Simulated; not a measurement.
# BGeH2 (quartet): PBE, r2SCAN, PBE0, B3LYP, wB97M-V, B2PLYP over vertical spin and charge gaps, cc-pVTZ

How well do these functionals follow the top wave-function level for BGeH2 (quartet) over vertical spin and charge gaps?

Program: an electronic-structure code, Gaussian basis. Level of theory: cc-pVTZ, all electrons in the functionals, frozen cores in the correlation of double hybrids and RPA. These are calculated values, not measurements.

The runs, in order: PBE, r2SCAN, PBE0, B3LYP, wB97M-V, B2PLYP, at charge 0, quartet; charge 0, doublet; charge 0, sextet; charge 1, triplet; charge 1, quintet.

4 further runs of the same task are left out: 2 for a known fault of the program, 2 set aside as unsound or not needed.

## Step 1: What is computed

The geometry is a PBE0/def2-TZVP stationary point (not a proven minimum). No spin-orbit coupling is included. The filled d shell of Ge may be among the frozen orbitals whatever the setting's name suggests; the logs give the count.

4 atoms, charge 0, spin multiplicity 4.

Atoms are counted from 1 here; the program's logs count them from 0.

Bond lengths: Ge1–B2 1.931 Å, Ge1–H3 1.542 Å, Ge1–H4 1.542 Å. Angles: B2–Ge1–H3 125.2°, B2–Ge1–H4 125.2°, H3–Ge1–H4 109.6°.

No dispersion term is added; wB97M-V holds VV10 nonlocal correlation. B3LYP takes the VWN-RPA correlation.

The geometry shown and the zero of energy belong to the point charge 0, quartet. The yardstick, UCCSDT(Q), and other wave-function levels (R restricted, U unrestricted, valence and pair active spaces) come from earlier runs.

## Step 2: PBE, charge 0, quartet

The input, in.yaml:

```yaml
crystal:
  periodic: [false, false, false]
  atoms:
    - {symbol: Ge, position_ang: [0.000000, 0.000000, 0.223242]}
    - {symbol: B, position_ang: [0.000000, 0.000000, -1.707389]}
    - {symbol: H, position_ang: [0.000000, 1.259295, 1.112326]}
    - {symbol: H, position_ang: [0.000000, -1.259295, 1.112326]}
basis:
  gaussian: {orbitals: cc-pVTZ}
magnetization: {spin_polarized: true, initial_magnetization: 3}
hamiltonian: {xc: {name: PBE}}
output: {orbitals: {seedname: orbitals}}
```

Command:

```console
$ dft run in.yaml --threads 2 --pin off --events-out ev --progress --plain --max-ram 16896MiB --backend cuda --devices 0, --max-vram 18GiB
```

Log, cut to the lines that bear on the results:

```text
Functional definition: PBE
  name "PBE"
  cite "Perdew, Burke & Ernzerhof, Phys. Rev. Lett. 77, 3865 (1996) doi:10.1103/PhysRevLett.77.3865"
  parent pbe
[...]
689 factors; their error is unknown
[...]
mean field -57212.84801101 eV, -2102.5333841434 hartree, gradient 6.8e-6 eV, S^2 3.751640; 0 other end points of the search recorded, 0 dependent functions left out
reference -57212.84804618 eV, -2102.5333854357 hartree; 21, 18 occupied and 80, 83 virtual orbitals, 689 factors
Total energy: -57212.84804618 eV, -2102.5333854357 hartree
```

Run time: 1.7 s. Hardware: 1 × H100 (card shared with other runs) with 2 threads of AMD EPYC 7R13, shared host; peak host memory 0.79 GiB.

From the report: ⟨S²⟩ of the determinant 3.752 (pure quartet: 3.75).

## Step 3: PBE, charge 0, doublet

Edit in.yaml of step 2 so:

```diff
@@ -9,3 +9,3 @@
   gaussian: {orbitals: cc-pVTZ}
-magnetization: {spin_polarized: true, initial_magnetization: 3}
+magnetization: {spin_polarized: true, initial_magnetization: 1}
 hamiltonian: {xc: {name: PBE}}
```

The command is unchanged.

Log, cut to the lines that bear on the results:

```text
Functional definition: PBE
  name "PBE"
  cite "Perdew, Burke & Ernzerhof, Phys. Rev. Lett. 77, 3865 (1996) doi:10.1103/PhysRevLett.77.3865"
  parent pbe
[...]
689 factors; their error is unknown
[...]
mean field -57213.15806483 eV, -2102.5447784109 hartree, gradient 9.6e-6 eV, S^2 0.841941; 25 other end points of the search recorded, 0 dependent functions left out
reference -57213.15809784 eV, -2102.5447796242 hartree; 20, 19 occupied and 81, 82 virtual orbitals, 689 factors
Total energy: -57213.15809784 eV, -2102.5447796242 hartree
```

Wall time 10 s (1 × H100 (card shared with other runs) with 2 threads of AMD EPYC 7R13, shared host); peak host memory 0.8 GiB.

From the report: ⟨S²⟩ of the determinant 0.842 (pure doublet: 0.75).

From charge 0, quartet: -0.310 eV.

## Step 4: PBE, charge 0, sextet

Edit in.yaml of step 3 so:

```diff
@@ -9,3 +9,3 @@
   gaussian: {orbitals: cc-pVTZ}
-magnetization: {spin_polarized: true, initial_magnetization: 1}
+magnetization: {spin_polarized: true, initial_magnetization: 5}
 hamiltonian: {xc: {name: PBE}}
```

Launched as before.

Log, cut to the lines that bear on the results:

```text
Functional definition: PBE
  name "PBE"
  cite "Perdew, Burke & Ernzerhof, Phys. Rev. Lett. 77, 3865 (1996) doi:10.1103/PhysRevLett.77.3865"
  parent pbe
[...]
689 factors; their error is unknown
[...]
mean field -57206.48160336 eV, -2102.2994229776 hartree, gradient 8.5e-6 eV, S^2 8.752765; 10 other end points of the search recorded, 0 dependent functions left out
reference -57206.48164083 eV, -2102.2994243544 hartree; 22, 17 occupied and 79, 84 virtual orbitals, 689 factors
Total energy: -57206.48164083 eV, -2102.2994243544 hartree
```

Run time: 3 s. Hardware: 1 × H100 (card shared with other runs) with 2 threads of AMD EPYC 7R13, shared host; peak host memory 0.8 GiB.

From the report: ⟨S²⟩ of the determinant 8.753 (pure sextet: 8.75).

From charge 0, quartet: +6.366 eV.

## Step 5: PBE, charge 1, triplet

Edit in.yaml of step 4 so:

```diff
@@ -9,3 +9,4 @@
   gaussian: {orbitals: cc-pVTZ}
-magnetization: {spin_polarized: true, initial_magnetization: 5}
+total_charge: 1
+magnetization: {spin_polarized: true, initial_magnetization: 2}
 hamiltonian: {xc: {name: PBE}}
```

The command is unchanged.

Log, cut to the lines that bear on the results:

```text
Functional definition: PBE
  name "PBE"
  cite "Perdew, Burke & Ernzerhof, Phys. Rev. Lett. 77, 3865 (1996) doi:10.1103/PhysRevLett.77.3865"
  parent pbe
[...]
689 factors; their error is unknown
[...]
mean field -57205.25041623 eV, -2102.2541776852 hartree, gradient 1.2e-5 eV, S^2 2.003002; 3 other end points of the search recorded, 0 dependent functions left out
reference -57205.25045609 eV, -2102.2541791497 hartree; 20, 18 occupied and 81, 83 virtual orbitals, 689 factors
Total energy: -57205.25045609 eV, -2102.2541791497 hartree
```

Wall time 1.6 s (1 × H100 (card shared with other runs) with 2 threads of AMD EPYC 7R13, shared host); peak host memory 0.79 GiB.

From the report: ⟨S²⟩ of the determinant 2.003 (pure triplet: 2.00).

From charge 0, quartet: +7.598 eV.

## Step 6: PBE, charge 1, quintet

Edit in.yaml of step 5 so:

```diff
@@ -10,3 +10,3 @@
 total_charge: 1
-magnetization: {spin_polarized: true, initial_magnetization: 2}
+magnetization: {spin_polarized: true, initial_magnetization: 4}
 hamiltonian: {xc: {name: PBE}}
```

The command is unchanged.

Log, cut to the lines that bear on the results:

```text
Functional definition: PBE
  name "PBE"
  cite "Perdew, Burke & Ernzerhof, Phys. Rev. Lett. 77, 3865 (1996) doi:10.1103/PhysRevLett.77.3865"
  parent pbe
[...]
689 factors; their error is unknown
[...]
mean field -57200.66525106 eV, -2102.0856759730 hartree, gradient 1.4e-5 eV, S^2 6.009577; 6 other end points of the search recorded, 0 dependent functions left out
reference -57200.66529097 eV, -2102.0856774397 hartree; 21, 17 occupied and 80, 84 virtual orbitals, 689 factors
Total energy: -57200.66529097 eV, -2102.0856774397 hartree
```

Wall time 3 s (1 × H100 (card shared with other runs) with 2 threads of AMD EPYC 7R13, shared host); peak host memory 0.8 GiB.

From the report: ⟨S²⟩ of the determinant 6.010 (pure quintet: 6.00).

From charge 0, quartet: +12.183 eV.

## Step 7: r2SCAN, charge 0, quartet

Edit in.yaml of step 6 so:

```diff
@@ -9,5 +9,4 @@
   gaussian: {orbitals: cc-pVTZ}
-total_charge: 1
-magnetization: {spin_polarized: true, initial_magnetization: 4}
-hamiltonian: {xc: {name: PBE}}
-output: {orbitals: {seedname: orbitals}}
+magnetization: {spin_polarized: true, initial_magnetization: 3}
+hamiltonian: {xc: {name: r2SCAN}}
+output: {forces: true}
```

Same command.

Log:

```text
Functional definition: r2SCAN
  name "r2SCAN"
  cite "Furness, Kaplan, Ning, Perdew & Sun, J. Phys. Chem. Lett. 11, 8208 (2020) doi:10.1021/acs.jpclett.0c02405"
  cite "Furness, Kaplan, Ning, Perdew & Sun, J. Phys. Chem. Lett. 11, 9248 (2020) doi:10.1021/acs.jpclett.0c03077"
  parent r2scan
  parameter k0 = 0.174
  parameter k1 = 0.065
  parameter a1 = 4.9479
  exchange = r2scan_x(k0 = k0, k1 = k1, a1 = a1)
  correlation = r2scan_c
689 factors; their error is unknown
mean field evaluation 1: about -57221.1867 eV, gradient 1.4e1 eV
mean field evaluation 2: about -57221.1312 eV, gradient 1.4e1 eV
mean field evaluation 4: about -57222.1551 eV, gradient 1.0e0 eV
mean field evaluation 8: about -57222.1600 eV, gradient 3.4e-2 eV
mean field -57222.16001590 eV, -2102.8755940111 hartree, gradient 6.0e-5 eV, S^2 3.753647; 0 other end points of the search recorded, 0 dependent functions left out
the calculation of the forces begins
reference -57222.16002920 eV, -2102.8755944998 hartree; 21, 18 occupied and 80, 83 virtual orbitals, 689 factors
Total energy: -57222.16002920 eV, -2102.8755944998 hartree
Atom 0 at     0.000000     0.000000     0.223242 Å, force     0.000000     0.000000     0.071287 eV/Å
Atom 1 at     0.000000     0.000000    -1.707389 Å, force    -0.000000     0.000000    -0.034189 eV/Å
Atom 2 at     0.000000     1.259295     1.112326 Å, force    -0.000000    -0.059755    -0.018549 eV/Å
Atom 3 at     0.000000    -1.259295     1.112326 Å, force    -0.000000     0.059755    -0.018549 eV/Å
Dipole moment:     0.000000     0.000000     0.287691 e Å
```

Wall time 1.7 s (1 × H100 (card shared with other runs) with 2 threads of AMD EPYC 7R13, shared host); peak host memory 0.81 GiB.

From the report: ⟨S²⟩ of the determinant 3.754 (pure quartet: 3.75).

## Step 8: r2SCAN, charge 0, doublet

Edit in.yaml of step 7 so:

```diff
@@ -9,3 +9,3 @@
   gaussian: {orbitals: cc-pVTZ}
-magnetization: {spin_polarized: true, initial_magnetization: 3}
+magnetization: {spin_polarized: true, initial_magnetization: 1}
 hamiltonian: {xc: {name: r2SCAN}}
```

Same command.

Log:

```text
Functional definition: r2SCAN
  name "r2SCAN"
  cite "Furness, Kaplan, Ning, Perdew & Sun, J. Phys. Chem. Lett. 11, 8208 (2020) doi:10.1021/acs.jpclett.0c02405"
  cite "Furness, Kaplan, Ning, Perdew & Sun, J. Phys. Chem. Lett. 11, 9248 (2020) doi:10.1021/acs.jpclett.0c03077"
  parent r2scan
  parameter k0 = 0.174
  parameter k1 = 0.065
  parameter a1 = 4.9479
  exchange = r2scan_x(k0 = k0, k1 = k1, a1 = a1)
  correlation = r2scan_c
689 factors; their error is unknown
mean field evaluation 1: about -57221.2267 eV, gradient 1.3e1 eV
mean field evaluation 2: about -57216.7036 eV, gradient 2.5e1 eV
mean field evaluation 4: about -57221.3348 eV, gradient 9.2e0 eV
mean field evaluation 8: about -57222.2669 eV, gradient 2.7e-1 eV
mean field evaluation 16: about -57222.2670 eV, gradient 2.6e-3 eV
mean field evaluation 32: about -57221.2267 eV, gradient 1.3e1 eV
mean field evaluation 64: about -57221.5302 eV, gradient 5.6e-2 eV
mean field evaluation 96: about -57219.8905 eV, gradient 1.2e-3 eV
mean field evaluation 128: about -57221.9152 eV, gradient 6.2e-1 eV
mean field evaluation 160: about -57219.9696 eV, gradient 1.1e0 eV
mean field -57222.32637739 eV, -2102.8817076832 hartree, gradient 2.4e-6 eV, S^2 1.344687; 19 other end points of the search recorded, 0 dependent functions left out
the calculation of the forces begins
reference -57222.32639049 eV, -2102.8817081648 hartree; 20, 19 occupied and 81, 82 virtual orbitals, 689 factors
WARN: the results are in doubt because the forces break the atoms' symmetry
Total energy: -57222.32639049 eV, -2102.8817081648 hartree
Atom 0 at     0.000000     0.000000     0.223242 Å, force     0.000000     0.025982     1.722870 eV/Å
Atom 1 at     0.000000     0.000000    -1.707389 Å, force     0.000000    -0.001577    -1.733416 eV/Å
Atom 2 at     0.000000     1.259295     1.112326 Å, force    -0.000000    -0.077473    -0.002133 eV/Å
Atom 3 at     0.000000    -1.259295     1.112326 Å, force    -0.000000     0.053069     0.012679 eV/Å
Dipole moment:     0.000000    -0.017036     0.467370 e Å
In doubt: the forces break the atoms' symmetry
```

Run time: 8 s. Hardware: 1 × H100 (card shared with other runs) with 2 threads of AMD EPYC 7R13, shared host; peak host memory 0.83 GiB.

From the report: ⟨S²⟩ of the determinant 1.345 (pure doublet: 0.75). The determinant is far from a pure spin state, so its energy mixes those of several spin states (harmless only where they are near-degenerate, as at dissociation). The program marks this result as in doubt; its last lines say why.

From charge 0, quartet: -0.166 eV.

## Step 9: r2SCAN, charge 0, sextet

Edit in.yaml of step 8 so:

```diff
@@ -9,4 +9,3 @@
   gaussian: {orbitals: cc-pVTZ}
-magnetization: {spin_polarized: true, initial_magnetization: 1}
+magnetization: {spin_polarized: true, initial_magnetization: 5}
 hamiltonian: {xc: {name: r2SCAN}}
-output: {forces: true}
```

The command is unchanged.

Log, cut to the lines that bear on the results:

```text
Functional definition: r2SCAN
  name "r2SCAN"
  cite "Furness, Kaplan, Ning, Perdew & Sun, J. Phys. Chem. Lett. 11, 8208 (2020) doi:10.1021/acs.jpclett.0c02405"
  cite "Furness, Kaplan, Ning, Perdew & Sun, J. Phys. Chem. Lett. 11, 9248 (2020) doi:10.1021/acs.jpclett.0c03077"
  parent r2scan
[...]
689 factors; their error is unknown
[...]
mean field -57215.94956445 eV, -2102.6473641301 hartree, gradient 5.3e-6 eV, S^2 8.756830; 4 other end points of the search recorded, 0 dependent functions left out
reference -57215.94957790 eV, -2102.6473646244 hartree; 22, 17 occupied and 79, 84 virtual orbitals, 689 factors
Total energy: -57215.94957790 eV, -2102.6473646244 hartree
```

It took 3 s on 1 × H100 (card shared with other runs) with 2 threads of AMD EPYC 7R13, shared host; peak host memory 0.82 GiB.

From the report: ⟨S²⟩ of the determinant 8.757 (pure sextet: 8.75).

From charge 0, quartet: +6.210 eV.

## Step 10: r2SCAN, charge 1, triplet

Edit in.yaml of step 9 so:

```diff
@@ -9,3 +9,4 @@
   gaussian: {orbitals: cc-pVTZ}
-magnetization: {spin_polarized: true, initial_magnetization: 5}
+total_charge: 1
+magnetization: {spin_polarized: true, initial_magnetization: 2}
 hamiltonian: {xc: {name: r2SCAN}}
```

The command is unchanged.

Log, cut to the lines that bear on the results:

```text
Functional definition: r2SCAN
  name "r2SCAN"
  cite "Furness, Kaplan, Ning, Perdew & Sun, J. Phys. Chem. Lett. 11, 8208 (2020) doi:10.1021/acs.jpclett.0c02405"
  cite "Furness, Kaplan, Ning, Perdew & Sun, J. Phys. Chem. Lett. 11, 9248 (2020) doi:10.1021/acs.jpclett.0c03077"
  parent r2scan
[...]
689 factors; their error is unknown
[...]
mean field -57214.45866327 eV, -2102.5925745221 hartree, gradient 4.3e-5 eV, S^2 2.004852; 1 other end points of the search recorded, 0 dependent functions left out
reference -57214.45867795 eV, -2102.5925750617 hartree; 20, 18 occupied and 81, 83 virtual orbitals, 689 factors
Total energy: -57214.45867795 eV, -2102.5925750617 hartree
```

Run time: 1.5 s. Hardware: 1 × H100 (card shared with other runs) with 2 threads of AMD EPYC 7R13, shared host; peak host memory 0.82 GiB.

From the report: ⟨S²⟩ of the determinant 2.005 (pure triplet: 2.00).

From charge 0, quartet: +7.701 eV.

## Step 11: r2SCAN, charge 1, quintet

Edit in.yaml of step 10 so:

```diff
@@ -10,3 +10,3 @@
 total_charge: 1
-magnetization: {spin_polarized: true, initial_magnetization: 2}
+magnetization: {spin_polarized: true, initial_magnetization: 4}
 hamiltonian: {xc: {name: r2SCAN}}
```

Launched as before.

Log, cut to the lines that bear on the results:

```text
Functional definition: r2SCAN
  name "r2SCAN"
  cite "Furness, Kaplan, Ning, Perdew & Sun, J. Phys. Chem. Lett. 11, 8208 (2020) doi:10.1021/acs.jpclett.0c02405"
  cite "Furness, Kaplan, Ning, Perdew & Sun, J. Phys. Chem. Lett. 11, 9248 (2020) doi:10.1021/acs.jpclett.0c03077"
  parent r2scan
[...]
689 factors; their error is unknown
[...]
mean field -57209.92204762 eV, -2102.4258569719 hartree, gradient 1.9e-5 eV, S^2 6.021207; 3 other end points of the search recorded, 0 dependent functions left out
reference -57209.92206230 eV, -2102.4258575116 hartree; 21, 17 occupied and 80, 84 virtual orbitals, 689 factors
Total energy: -57209.92206230 eV, -2102.4258575116 hartree
```

Wall time 2.7 s (1 × H100 (card shared with other runs) with 2 threads of AMD EPYC 7R13, shared host); peak host memory 0.82 GiB.

From the report: ⟨S²⟩ of the determinant 6.021 (pure quintet: 6.00).

From charge 0, quartet: +12.238 eV.

## Step 12: PBE0, charge 0, quartet

Edit in.yaml of step 11 so:

```diff
@@ -9,4 +9,4 @@
   gaussian: {orbitals: cc-pVTZ}
-total_charge: 1
-magnetization: {spin_polarized: true, initial_magnetization: 4}
-hamiltonian: {xc: {name: r2SCAN}}
+magnetization: {spin_polarized: true, initial_magnetization: 3}
+hamiltonian: {xc: {name: PBE0}}
+output: {forces: true, orbitals: {seedname: orbitals}}
```

Launched as before.

Log, cut to the lines that bear on the results:

```text
Functional definition: PBE0
  name "PBE0"
  cite "Adamo & Barone, J. Chem. Phys. 110, 6158 (1999) doi:10.1063/1.478522"
  cite "Perdew, Burke & Ernzerhof, Phys. Rev. Lett. 77, 3865 (1996) doi:10.1103/PhysRevLett.77.3865"
  parent pbe
[...]
746 factors; their error is unknown
[...]
mean field -57214.56194576 eV, -2102.5963700838 hartree, gradient 2.6e-5 eV, S^2 3.752113; 0 other end points of the search recorded, 0 dependent functions left out
[...]
Total energy: -57214.56197230 eV, -2102.5963710592 hartree
Atom 0 at     0.000000     0.000000     0.223242 Å, force     0.000000     0.000000     0.024474 eV/Å
Atom 1 at     0.000000     0.000000    -1.707389 Å, force    -0.000000    -0.000000     0.000190 eV/Å
Atom 2 at     0.000000     1.259295     1.112326 Å, force    -0.000000    -0.017245    -0.012332 eV/Å
Atom 3 at     0.000000    -1.259295     1.112326 Å, force     0.000000     0.017245    -0.012332 eV/Å
Dipole moment:     0.000000     0.000000     0.315470 e Å
```

Run time: 1.9 s. Hardware: 1 × H100 (card shared with other runs) with 2 threads of AMD EPYC 7R13, shared host; peak host memory 0.81 GiB.

From the report: ⟨S²⟩ of the determinant 3.752 (pure quartet: 3.75).

## Step 13: PBE0, charge 0, doublet

Edit in.yaml of step 12 so:

```diff
@@ -9,3 +9,3 @@
   gaussian: {orbitals: cc-pVTZ}
-magnetization: {spin_polarized: true, initial_magnetization: 3}
+magnetization: {spin_polarized: true, initial_magnetization: 1}
 hamiltonian: {xc: {name: PBE0}}
```

Same command.

Log, cut to the lines that bear on the results:

```text
Functional definition: PBE0
  name "PBE0"
  cite "Adamo & Barone, J. Chem. Phys. 110, 6158 (1999) doi:10.1063/1.478522"
  cite "Perdew, Burke & Ernzerhof, Phys. Rev. Lett. 77, 3865 (1996) doi:10.1103/PhysRevLett.77.3865"
  parent pbe
[...]
746 factors; their error is unknown
[...]
mean field -57214.79633072 eV, -2102.6049835721 hartree, gradient 6.0e-6 eV, S^2 1.221978; 8 other end points of the search recorded, 0 dependent functions left out
[...]
WARN: the results are in doubt because the forces break the atoms' symmetry
[...]
Total energy: -57214.79635612 eV, -2102.6049845056 hartree
Atom 0 at     0.000000     0.000000     0.223242 Å, force     0.000000    -0.023991     1.939787 eV/Å
Atom 1 at     0.000000     0.000000    -1.707389 Å, force    -0.000000     0.007123    -1.951771 eV/Å
Atom 2 at     0.000000     1.259295     1.112326 Å, force    -0.000000    -0.014534     0.006487 eV/Å
Atom 3 at     0.000000    -1.259295     1.112326 Å, force    -0.000000     0.031403     0.005498 eV/Å
Dipole moment:     0.000000     0.010777     0.507683 e Å
In doubt: the forces break the atoms' symmetry
```

Wall time 4 s (1 × H100 (card shared with other runs) with 2 threads of AMD EPYC 7R13, shared host); peak host memory 0.82 GiB.

From the report: ⟨S²⟩ of the determinant 1.222 (pure doublet: 0.75). The program marks this result as in doubt; its last lines say why.

From charge 0, quartet: -0.234 eV.

## Step 14: PBE0, charge 0, sextet

Edit in.yaml of step 13 so:

```diff
@@ -9,4 +9,4 @@
   gaussian: {orbitals: cc-pVTZ}
-magnetization: {spin_polarized: true, initial_magnetization: 1}
+magnetization: {spin_polarized: true, initial_magnetization: 5}
 hamiltonian: {xc: {name: PBE0}}
-output: {forces: true, orbitals: {seedname: orbitals}}
+output: {orbitals: {seedname: orbitals}}
```

The command is unchanged.

Log, cut to the lines that bear on the results:

```text
Functional definition: PBE0
  name "PBE0"
  cite "Adamo & Barone, J. Chem. Phys. 110, 6158 (1999) doi:10.1063/1.478522"
  cite "Perdew, Burke & Ernzerhof, Phys. Rev. Lett. 77, 3865 (1996) doi:10.1103/PhysRevLett.77.3865"
  parent pbe
[...]
746 factors; their error is unknown
[...]
mean field -57208.16344057 eV, -2102.3612293551 hartree, gradient 1.1e-5 eV, S^2 8.754408; 2 other end points of the search recorded, 0 dependent functions left out
reference -57208.16346874 eV, -2102.3612303903 hartree; 22, 17 occupied and 79, 84 virtual orbitals, 746 factors
Total energy: -57208.16346874 eV, -2102.3612303903 hartree
```

It took 2.1 s on 1 × H100 (card shared with other runs) with 2 threads of AMD EPYC 7R13, shared host; peak host memory 0.81 GiB.

From the report: ⟨S²⟩ of the determinant 8.754 (pure sextet: 8.75).

From charge 0, quartet: +6.399 eV.

(Continued in part 2 of 3.)
